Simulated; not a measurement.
Runs of the program on SrMg2Bi2. It takes space group P-3m1 (No. 164, trigonal). Conventional cell: a = 4.830 Å, b = 4.830 Å, c = 7.983 Å, α = 90.00°, β = 90.00°, γ = 120.00°. Bi (site symmetry 3m) has 4 Mg at 2.95 to 2.97 Å as nearest neighbours. Sr (site symmetry -3m) is surrounded by 6 Bi at 3.44 Å. Mg (site symmetry 3m) is surrounded by 4 Bi at 2.95 to 2.97 Å. The cell comes from a database or a generator and needn't be the stable form of this composition.

| task | level | potentials or basis | spin | cell | k mesh | cutoff (eV) | smearing | driver | optimizer | fmax | steps | other keys | gap on the mesh (eV) | pressure (GPa) | largest force (eV/Å) |
| --- | --- | --- | --- | --- | --- | --- | --- | --- | --- | --- | --- | --- | --- | --- | --- |
| projected density of states | BHLYP+D4 | built-in PAW earlier set | off | as given | 5 × 5 × 3 | 620 | cold 0.05 eV | chain | - | - | - | - | (b) | -2.6 | 0.25 |
| relaxation of the atoms | LDA | built-in PAW | off | atoms relaxed from: atoms moved at random, drawn with an rms of 0.02 Å | 5 × 5 × 3 | 420 | methfessel-paxton 0.05 eV | calculator | BFGS | 0.05 | 30 | kpoints.mp_grid.shift = [0.5, 0.5, 0.5] | 1.01 | -2.2 | 0.03 |
| single point | BPBE | SPMS NC | off | atoms moved at random, drawn with an rms of 0.02 Å | 5 × 5 × 3 | 762 | gaussian 0.1 eV | calculator | - | - | - | - | 0.50 | 0.7 | 0.08 |
| single point | BPBE | SPMS NC | off | atoms moved at random, drawn with an rms of 0.02 Å | 5 × 5 × 3 | 762 | gaussian 0.1 eV | - | - | - | - | - | 0.50 | 0.7 | 0.08 |
| single point | PBE | PseudoDojo standard | SOC, no magnetisation | volume scaled by 1.15 | 7 × 7 × 4 | 1143 | fermi-dirac 0.01 eV | calculator | - | - | - | - | - | -3.1 | (c) |
| atomic charges | PBEsol0+D3(BJ) | built-in PAW | off | as given | 4 × 4 × 2 | 420 | cold 0.025 eV | chain | - | - | - | - | 1.59 | (a) | 0.05 |

Problem. Estimate the missing entries.

Solution. (a) -3.0; (b) 3.03; (c) 0.15.

Caveats: spin-orbit coupling is left out, which as a rule narrows the gap of such compounds by several tenths of an eV (some runs); odd divisions of the mesh miss points on the zone boundary, where band edges often lie, so the gap on the mesh can be too wide (some runs); the potentials were made for another functional, which shifts forces and pressure (some runs); the thresholds are loose for stress (some runs); the PAW data sets were made with another functional, which shifts forces and pressure a little (some runs); the dispersion damping was fitted for another functional or another form of the correction (some runs).

A k mesh can miss the band edges, and rows without SOC leave out spin-orbit coupling on Bi, Sr.

The runs don't all hold the same shells in valence.

Time and hardware: 6 timed runs behind this (inputs of 5 atoms) took 19 s to 5.4 min of wall time each (median 46 s), on 2 threads of Arm Neoverse V1. For example: BPBE single point (2 runs), 19 to 22 s each; LDA relaxation, 30 s; PBE single point with spin-orbit coupling, 2.5 min. The times give a sense of scale, and aren't a controlled comparison. The hosts were shared with other jobs. The program was a development build.
